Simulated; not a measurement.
# VPt3: what changed settings do, part 2 of 2

Aim: change settings of a sound input for VPt3 at random, sound and unsound, see how each run ends, and step back from each failure until it runs.

DFT PBE, scalar-relativistic, plane waves, PAW for the reference; the trials change it, as their inputs show. The steps go on from the part before.

These settings were drawn at random to show what each does; none of the numbers is a converged property of the crystal.

The input of step 2, to which the differences refer:

```yaml
crystal:
  lattice:
    - [3.87, 0.0, 0.0]
    - [0.0, 3.87, 0.0]
    - [0.0, 0.0, 3.87]
  atoms:
    - { symbol: V, position: [0.0, 0.0, 0.0], spin: 2.0 }
    - { symbol: Pt, position: [0.0, 0.5, 0.5] }
    - { symbol: Pt, position: [0.5, 0.0, 0.5] }
    - { symbol: Pt, position: [0.5, 0.5, 0.0] }
basis:
  ecutwfc: 420
kpoints:
  mp_grid: { grid: [4, 4, 4] }
hamiltonian:
  xc: pbe
scf:
  occupations: { method: gaussian, width: 0.1 }
  lower_state_search: "off"
output:
  forces: true
  stress: true
  eigenvalues: true
  populations: true
magnetization:
  spin_polarized: true
```

## (6) Trial 3

Changes to input.yaml since step 2:

```diff
@@ -6,3 +6,3 @@
   atoms:
-    - { symbol: V, position: [0.0, 0.0, 0.0], spin: 2.0 }
+    - { symbol: V, position: [0.0, 0.0, 0.0], spin: 1.53 }
     - { symbol: Pt, position: [0.0, 0.5, 0.5] }
@@ -10,4 +10,3 @@
     - { symbol: Pt, position: [0.5, 0.5, 0.0] }
-basis:
-  ecutwfc: 420
+basis: {}
 kpoints:
@@ -16,2 +15,3 @@
   xc: pbe
+  pseudopotentials: { kind: nc }
 scf:
```

On the command line:

```console
> dft run input.yaml --threads 1 --pin off --max-ram 1331MiB --backend cpu --events-out ev --progress --plain --runs-dir out
```

Output:

```text
Warning: RAYON_NUM_THREADS=1 ignored (pool sized by the plan → 1); use --threads N
Engine: dft, x86_64-unknown-linux-gnu
Pseudopotentials: kind: nc
Pseudopotential: V, nc, valence charge 13, recommended cutoff 1142.878222 eV (normal), V.nc.paw
Pseudopotential: Pt, nc, valence charge 18, recommended cutoff 1142.878222 eV (normal), Pt.nc.paw
Functional definition: PBE
  parameter kappa = 0.804
  parameter beta = 0.06672455060314922
  exchange = pbe_x(kappa = kappa, mu = beta*pi^2/3)
  correlation = pbe_c(beta = beta)
Crystal: 4 atoms, lattice volume = 57.961 Å³
Basis set: ecut = 1142.878222 eV, 5041 PW (Γ), exchange–correlation on 90×90×90 points (8 copies of the dense FFT grid, shifted against one another)
Bands: 42, of which v1, the nominal top of the filled ones, is band 34 counted from 1 (33 counted from 0)
Symmetry: 48 space group operations
Space group: Pm-3m (ITA 221), of the structure as read, at distance tolerance 3.9e-5 Å
Magnetic group: BNS 221.92 (UNI 1594), of the structure as read, at distance tolerance 3.9e-5 Å
k-points: 10 of 64
Non-local potential: V, projectors of the file, l = 0: 2, l = 1: 2, l = 2: 2
Non-local potential: Pt, projectors of the file, l = 0: 2, l = 1: 2, l = 2: 2, l = 3: 2
Initial density: superposition of atomic densities (chi_scale 0.1, normalization cell, long waves kept (reshape's long-wave potential 0.00 eV rms))
Starting moments: Σ|m| = 1.53 μB on 1 of 4 sites
Initial wavefunctions: pseudopotential atomic-orbital guess
Functional: x = pbe(κ = 0.804, μ = 0.2195149727645171), c = pbe(β = 0.06672455060314922)
SCF iter   1: F=—  HF=-12753.384832 eV  |F-HF|=—  |Δ(HF+E_count)|=         —  Δρ=2.17e-1 (↑1.77e-1 ↓2.17e-1)  dr2=1.54e2  dr2_m=3.55e-1  M=1.046 μB ∫|m|=1.099 μB  β_m=0.30  ethr=3.10e-3  ⟨swp⟩=7.0  Hψ=3059  notcnv=0  defer=1
preconditioner: auto → Kerker (q_TF=auto, 2.795 Å⁻¹)  [metal: Δε(μ)=0.104 eV  Ē_g=6.963 eV  σ=0.100 eV  W_gap=0.46  n_scr=18 (ndim 8)  ℏωp=28.9 eV  f_vac=0.000  D(μ)=6.41/eV (n_scr^D=80)]
spin=Collinear: Kerker preconditioning applied to the charge; magnetization (m = ρ↑ − ρ↓) channel mixes plain (no charge-response kernel on spin).
SCF iter   2: F=—  HF=-12746.381407 eV  |F-HF|=—  |Δ(HF+E_count)|=    7.00e0  Δρ=1.33e-1 (↑1.33e-1 ↓6.04e-2)  dr2=2.47e1  dr2_m=7.70e-1  M=0.659 μB ∫|m|=0.678 μB  β_m=0.30  ethr=3.10e-3  ⟨swp⟩=4.4  Hψ=1963  notcnv=0  defer=37
SCF iter   3: F=—  HF=-12743.519918 eV  |F-HF|=—  |Δ(HF+E_count)|=    2.86e0  Δρ=5.36e-2 (↑5.36e-2 ↓3.64e-2)  dr2=4.09e0  dr2_m=8.47e-2  M=0.986 μB ∫|m|=1.062 μB  β_m=0.30  ethr=3.10e-3  ⟨swp⟩=3.1  Hψ=1832  notcnv=0  defer=37
SCF iter   4: F=—  HF=-12747.207053 eV  |F-HF|=—  |Δ(HF+E_count)|=    3.69e0  Δρ=1.67e-1 (↑1.67e-1 ↓1.63e-1)  dr2=9.31e1  dr2_m=1.53e-2  M=1.015 μB ∫|m|=1.043 μB  β_m=1.00  ethr=3.10e-3  ⟨swp⟩=4.2  Hψ=1958  notcnv=0  defer=39
SCF iter   5: F=—  HF=-12742.910966 eV  |F-HF|=—  |Δ(HF+E_count)|=    4.30e0  Δρ=3.39e-2 (↑3.39e-2 ↓3.19e-2)  dr2=3.39e0  dr2_m=1.34e-2  M=0.821 μB ∫|m|=0.900 μB  β_m=1.00  ethr=3.10e-3  ⟨swp⟩=3.1  Hψ=1861  notcnv=0  defer=38
SCF iter   6: F=—  HF=-12743.030010 eV  |F-HF|=—  |Δ(HF+E_count)|=   1.19e-1  Δρ=5.82e-2 (↑5.82e-2 ↓2.64e-2)  dr2=5.92e0  dr2_m=2.09e-1  M=1.251 μB ∫|m|=1.379 μB  β_m=1.00  ethr=3.10e-3  ⟨swp⟩=3.1  Hψ=1491  notcnv=0  defer=37
SCF iter   7: F=—  HF=-12742.819720 eV  |F-HF|=—  |Δ(HF+E_count)|=   2.10e-1  Δρ=3.10e-2 (↑3.10e-2 ↓1.00e-2)  dr2=1.16e0  dr2_m=6.50e-2  M=1.367 μB ∫|m|=1.610 μB  β_m=1.00  ethr=3.10e-3  ⟨swp⟩=1.7  Hψ=964  notcnv=0  defer=35
SCF iter   8: F=—  HF=-12742.756891 eV  |F-HF|=—  |Δ(HF+E_count)|=   6.28e-2  Δρ=1.07e-2 (↑1.07e-2 ↓6.52e-3)  dr2=1.02e-1  dr2_m=8.04e-3  M=1.382 μB ∫|m|=1.717 μB  β_m=1.00  ethr=1.74e-3  ⟨swp⟩=2.0  Hψ=937  notcnv=0  defer=37
SCF iter   9: F=—  HF=-12742.769600 eV  |F-HF|=—  |Δ(HF+E_count)|=   1.27e-2  Δρ=1.24e-2 (↑1.24e-2 ↓5.82e-3)  dr2=2.43e-1  dr2_m=7.08e-3  M=1.433 μB ∫|m|=1.822 μB  β_m=0.30  ethr=1.52e-4  ⟨swp⟩=1.1  Hψ=854  notcnv=0  defer=37
Mixer restart at iter 9: flushing history
spin-set hold released at iteration 9 (site moments contracting): the magnetisation degrees of freedom join the quasi-Newton model from the next iteration; the mixer history was flushed
SCF iter  10: F=—  HF=-12742.755957 eV  |F-HF|=—  |Δ(HF+E_count)|=   1.36e-2  Δρ=3.98e-3 (↑3.98e-3 ↓3.78e-3)  dr2=2.67e-2  dr2_m=1.49e-3  M=1.347 μB ∫|m|=1.739 μB  β_m=0.27  ethr=1.52e-4  ⟨swp⟩=1.9  Hψ=965  notcnv=0  defer=37
SCF iter  11: F=—  HF=-12742.753784 eV  |F-HF|=—  |Δ(HF+E_count)|=   2.17e-3  Δρ=2.52e-3 (↑1.59e-3 ↓2.52e-3)  dr2=2.17e-3  dr2_m=3.86e-4  M=1.357 μB ∫|m|=1.759 μB  β_m=0.63  ethr=3.99e-5  ⟨swp⟩=1.1  Hψ=876  notcnv=0  defer=37
SCF iter  12: F=—  HF=-12742.754244 eV  |F-HF|=—  |Δ(HF+E_count)|=   4.60e-4  Δρ=1.91e-3 (↑1.91e-3 ↓6.98e-4)  dr2=5.61e-3  dr2_m=2.92e-4  M=1.363 μB ∫|m|=1.784 μB  β_m=0.63  ethr=3.24e-6  ⟨swp⟩=2.1  Hψ=1220  notcnv=0  defer=37
SCF iter  13: F=—  HF=-12742.753859 eV  |F-HF|=—  |Δ(HF+E_count)|=   3.85e-4  Δρ=3.89e-4 (↑3.89e-4 ↓1.52e-4)  dr2=1.17e-4  dr2_m=2.24e-5  M=1.357 μB ∫|m|=1.777 μB  β_m=0.82  ethr=3.24e-6  ⟨swp⟩=1.3  Hψ=814  notcnv=0  defer=37
SCF iter  14: F=—  HF=-12742.753834 eV  |F-HF|=—  |Δ(HF+E_count)|=   2.55e-5  Δρ=1.17e-4 (↑1.17e-4 ↓6.44e-5)  dr2=1.86e-5  dr2_m=1.36e-6  M=1.356 μB ∫|m|=1.777 μB  β_m=0.83  ethr=1.74e-7  ⟨swp⟩=1.8  Hψ=947  notcnv=0  defer=37
SCF iter  15: F=—  HF=-12742.753640 eV  |F-HF|=—  |Δ(HF+E_count)|=   1.94e-4  Δρ=8.54e-5 (↑8.54e-5 ↓4.27e-5)  dr2=1.10e-5  dr2_m=6.91e-7  M=1.356 μB ∫|m|=1.777 μB  β_m=0.92  ethr=2.78e-8  ⟨swp⟩=1.0  Hψ=820  notcnv=0  defer=37
SCF iter  16: F=—  HF=-12742.753639 eV  |F-HF|=—  |Δ(HF+E_count)|=   7.48e-7  Δρ=2.93e-5 (↑2.93e-5 ↓1.31e-5)  dr2=1.08e-6  dr2_m=8.67e-8  M=1.356 μB ∫|m|=1.778 μB  β_m=0.96  ethr=1.64e-8  ⟨swp⟩=1.0  Hψ=803  notcnv=0  defer=37
SCF iter  17: F=-12742.753639 eV  HF=-12742.753639 eV  |F-HF|=2.67e-8  |Δ(HF+E_count)|=   9.38e-8  Δρ=4.63e-6 (↑4.63e-6 ↓2.03e-6)  dr2=2.92e-8  dr2_m=2.51e-9  M=1.357 μB ∫|m|=1.778 μB  ethr=1.49e-10  ⟨swp⟩=10.7  Hψ=4077  notcnv=0
SCF 1 converged in 17 iterations: F = -12742.753639 eV  dr2 = 2.92e-8
SCF converged after 17 iterations
Magnetization: 1.3565 μB (34.1783 up, 32.8217 down)
Absolute magnetization: 1.7778 μB (∫|ρ↑−ρ↓|)
Spin contamination: 0.0845 ħ² per cell (⟨S²⟩ above its minimum at these occupations)
Per-site moments (μB) at R_I (Å): [(1.4222103890796038, 1.1288075878166748), (-0.05619579440556038, 1.1288075878166748), (-0.05619579440556048, 1.1288075878166748), (-0.05619579440556038, 1.1288075878166748)]
Free energy (F): -12742.753639 eV
Harris-Foulkes:  -12742.753639 eV  (|F-HF|=2.67e-8)
Internal energy: -12742.737075 eV  (E = F + TS)
E sigma→0 (E₀):  -12742.745357 eV
Entropy (-TS):   -0.016564 eV (-4.141 meV/atom)
Fermi energy:    22.939631 eV
--- Per-component energies (eV) ---
  E_band       = -515.289928
  E_kinetic    = 3867.569254
  E_local      = -7236.624186  (includes V_loc(G=0)·N_el)
  E_nonlocal   = 676.627242
  E_hartree    = 1949.583425
  E_xc         = -2348.709936
  E_vxc        = -1722.025773  (∫ρ·V_xc dr)
  E_ewald      = -9651.182873
  E_smearing   = -0.016564  (= −TS)
  E_closure    = 0.000000  (closes the sum)
  Σ components = -12742.753639   (vs F -12742.753639, Δ=0.00e0)
--- Forces (eV/Å), atoms counted from 1 ---
  atom   1  V     -0.00000000     0.00000000    -0.00000000
  atom   2  Pt     0.00000000    -0.00000000    -0.00000000
  atom   3  Pt     0.00000000    -0.00000000    -0.00000000
  atom   4  Pt     0.00000000     0.00000000     0.00000000
  max |Σ_I F_I| component: 1.36e-28 eV/Å
--- Stress (GPa, compression-positive) ---
       10.110560       0.000000       0.000000
        0.000000      10.110560       0.000000
        0.000000       0.000000      10.110560
  P = ⅓ Tr σ = 10.1106 GPa (101.106 kbar)
--- Band table (eV; the first three rows and the last of 20) ---
  k-point 0 ↑: bands = ["-76.0472", "-76.0068", "-76.0068", "-42.5947", "-30.3908", "-30.3908", "-30.3908", "-30.1549", "-30.1549", "-30.1549", "-30.0216", "-30.0216", "-30.0216", "-16.4341", "-16.4341", "-16.4341", "12.6695", "15.4260", "15.9427", "15.9427", "16.1978", "16.1978", "16.1978", "19.3906", "19.3906", "19.3906", "21.3572", "21.3572", "22.6638", "23.1944", "23.1944", "23.1944", "23.5534", "23.5534", "24.2252", "24.2252", "24.2252", "24.5813", "24.5813", "24.5813", "31.5427", "31.5427"]
  k-point 1 ↑: bands = ["-76.0421", "-76.0120", "-76.0068", "-42.5948", "-30.3617", "-30.3617", "-30.3389", "-30.1646", "-30.1646", "-30.1570", "-30.0778", "-30.0417", "-30.0417", "-16.4428", "-16.4360", "-16.4360", "13.4799", "15.9165", "16.1897", "16.4889", "16.6041", "16.7107", "16.7107", "18.9242", "19.6006", "19.6006", "20.6848", "20.9712", "20.9712", "21.4615", "21.7864", "21.9038", "23.0837", "23.1002", "23.1002", "23.1963", "23.2581", "24.2216", "27.6436", "27.6436", "30.7902", "32.0181"]
  k-point 2 ↑: bands = ["-76.0337", "-76.0203", "-76.0068", "-42.5949", "-30.3231", "-30.3231", "-30.2139", "-30.2069", "-30.1841", "-30.1841", "-30.1591", "-30.0613", "-30.0613", "-16.4515", "-16.4379", "-16.4379", "14.9384", "16.0386", "16.6642", "16.9404", "17.6416", "17.8914", "17.8914", "18.3052", "18.5952", "18.5952", "19.4981", "19.8877", "20.4252", "20.4252", "20.5339", "21.7517", "22.1930", "22.1930", "22.4568", "22.9685", "23.1982", "24.2188", "30.2389", "30.7422", "30.7422", "31.4004"]
  k-point 9 ↓: bands = ["-76.0477", "-76.0477", "-76.0477", "-41.1455", "-30.5447", "-30.3835", "-30.3835", "-30.3835", "-30.0746", "-30.0746", "-30.0658", "-30.0658", "-30.0658", "-14.9812", "-14.9812", "-14.9812", "15.5336", "15.5336", "15.5336", "15.8839", "18.5217", "18.5217", "18.5217", "19.4409", "19.4409", "19.4409", "20.1562", "20.1562", "22.0872", "22.3981", "22.3981", "22.3981", "22.6873", "22.6873", "22.6873", "24.4183", "24.4183", "24.4183", "24.9841", "24.9841", "28.8257", "28.8257"]
--- Löwdin populations: 4 sites ---
  site symbol       q [e]    m [muB]
     0      V     12.6723     1.5843
     1     Pt     17.8916    -0.0748
     2     Pt     17.8916    -0.0748
     3     Pt     17.8916    -0.0748
  spilling = 0.009746 (of n_electrons = 67.000000)
```

It took 34 s on 1 thread of an x86-64 CPU, shared host; peak memory 0.51 GiB.

The run converges in 17 SCF iterations on 10 irreducible k-points: pressure 10.11 GPa, no gap on the mesh, cell moment 1.36 μB.

## (7) Trial 4

Changes to input.yaml since step 2:

```diff
@@ -6,3 +6,3 @@
   atoms:
-    - { symbol: V, position: [0.0, 0.0, 0.0], spin: 2.0 }
+    - { symbol: V, position: [0.0, 0.0, 0.0], spin: 1.53 }
     - { symbol: Pt, position: [0.0, 0.5, 0.5] }
@@ -10,8 +10,10 @@
     - { symbol: Pt, position: [0.5, 0.5, 0.0] }
+  symmetry: { detect: true }
 basis:
-  ecutwfc: 420
+  ecutwfc: "20 Ry"
+  xc_grid: 3
 kpoints:
-  mp_grid: { grid: [4, 4, 4] }
+  mp_grid: { grid: [3, 1, 4] }
 hamiltonian:
-  xc: pbe
+  xc: lda
 scf:
```

On the command line:

```console
> dft run input.yaml --threads 1 --pin off --max-ram 1331MiB --backend cpu --events-out ev --progress --plain --runs-dir out
```

Output (excerpt; [...] marks lines left out):

```text
Warning: basis.ecutwfc = 272.11386245988 eV is below the records' recommended 420 eV, and the density's cutoff is lower with it unless basis.ecutrho_ratio is high enough to keep the records' density cutoff: compare with a run at a higher cutoff
Warning: crystal.symmetry: narrowed to the stabiliser of the k-point mesh — unitary ops 48 → 8; excluded 40 operations that carry a point of the 3×1×4 mesh (shift [0, 0, 0]) off the mesh (the run samples exactly the mesh kpoints.mp_grid names, as under crystal.symmetry.detect: false, and [...]
Warning: RAYON_NUM_THREADS=1 ignored (pool sized by the plan → 1); use --threads N
[...]
Pseudopotentials: kind: paw
Pseudopotential: V, paw, valence charge 13, recommended cutoff 420 eV (normal), V.paw
Pseudopotential: Pt, paw, valence charge 18, recommended cutoff 420 eV (normal), Pt.paw
Functional definition: SPW92
[...]
Crystal: 4 atoms, lattice volume = 57.961 Å³
Basis set: ecut = 272.11386245988 eV, 619 PW (Γ), exchange–correlation on 72×72×72 points (27 copies of the dense FFT grid, shifted against one another)
[...]
Magnetization: 2.4586 μB (34.7293 up, 32.2707 down)
Absolute magnetization: 2.5186 μB (∫|ρ↑−ρ↓|, with the PAW one-centre terms)
Spin contamination: 0.0476 ħ² per cell (⟨S²⟩ above its minimum at these occupations)
Per-site moments (μB) at R_I (Å): [(1.8639122981032565, 1.1288075878166748), (0.1593610023188425, 1.1288075878166748), (0.14119696289028028, 1.1288075878166748), (0.08806309744590812, 1.1288075878166748)]
Free energy (F): -39594.783005 eV
[...]
E sigma→0 (E₀):  -39594.763665 eV
Entropy (-TS):   -0.038680 eV (-9.670 meV/atom)
Fermi energy:    22.648908 eV
[...]
--- Forces (eV/Å), atoms counted from 1 ---
  atom   1  V     -0.00000000     0.00000000     0.00000000
  atom   2  Pt    -0.00000000     0.00000000     0.00000000
  atom   3  Pt     0.00000000     0.00000000     0.00000000
  atom   4  Pt     0.00000000     0.00000000     0.00000000
[...]
--- Stress (GPa, compression-positive) ---
       12.290873       0.000000       0.000000
        0.000000     -26.786620       0.000000
        0.000000       0.000000      13.915820
  P = ⅓ Tr σ = -0.1933 GPa (-1.933 kbar)
--- Band table (eV; the first three rows and the last of 12) ---
[...]
--- Löwdin populations: 4 sites ---
  site symbol       q [e]    m [muB]
     0      V     12.7446     2.1232
     1     Pt     17.9083     0.1307
     2     Pt     18.0319     0.1111
     3     Pt     17.9038     0.0681
  spilling = 0.006140 (of n_electrons = 67.000000)
```

Wall time 5.5 s (1 thread of an x86-64 CPU, shared host); peak memory 0.32 GiB.

The run converges in 23 SCF iterations on 6 irreducible k-points: pressure -0.19 GPa, no gap on the mesh, cell moment 2.46 μB. It warns that the cutoff lies under the recommended one; that the mesh lowers the symmetry.

## (8) Results

What follows sums up all 2 parts.

```
trial                                                                                            keys drawn  first outcome      set back  last run, energy against the reference (per atom)  its CPU time
    1                                                                             the dispersion correction      converged          none                                                n/a         9.8 s
    2                                  the structure, the wavefunction cutoff, the k-points, the potentials        refused  the k-points                                                n/a         7.3 s
    3                                                                                        the potentials      converged          none                                                n/a          34 s
    4  the wavefunction cutoff, the k-points, the symmetry keys, the functional, the grid and accuracy keys      converged          none                                                n/a         5.5 s
```

Of the 4 drawn inputs in this table 3 converged at once. Energies (at zero smearing) are compared only where functional, U, dispersion, potentials, charge, fields and number of atoms are the reference's. Settings here are deliberately varied, not converged.
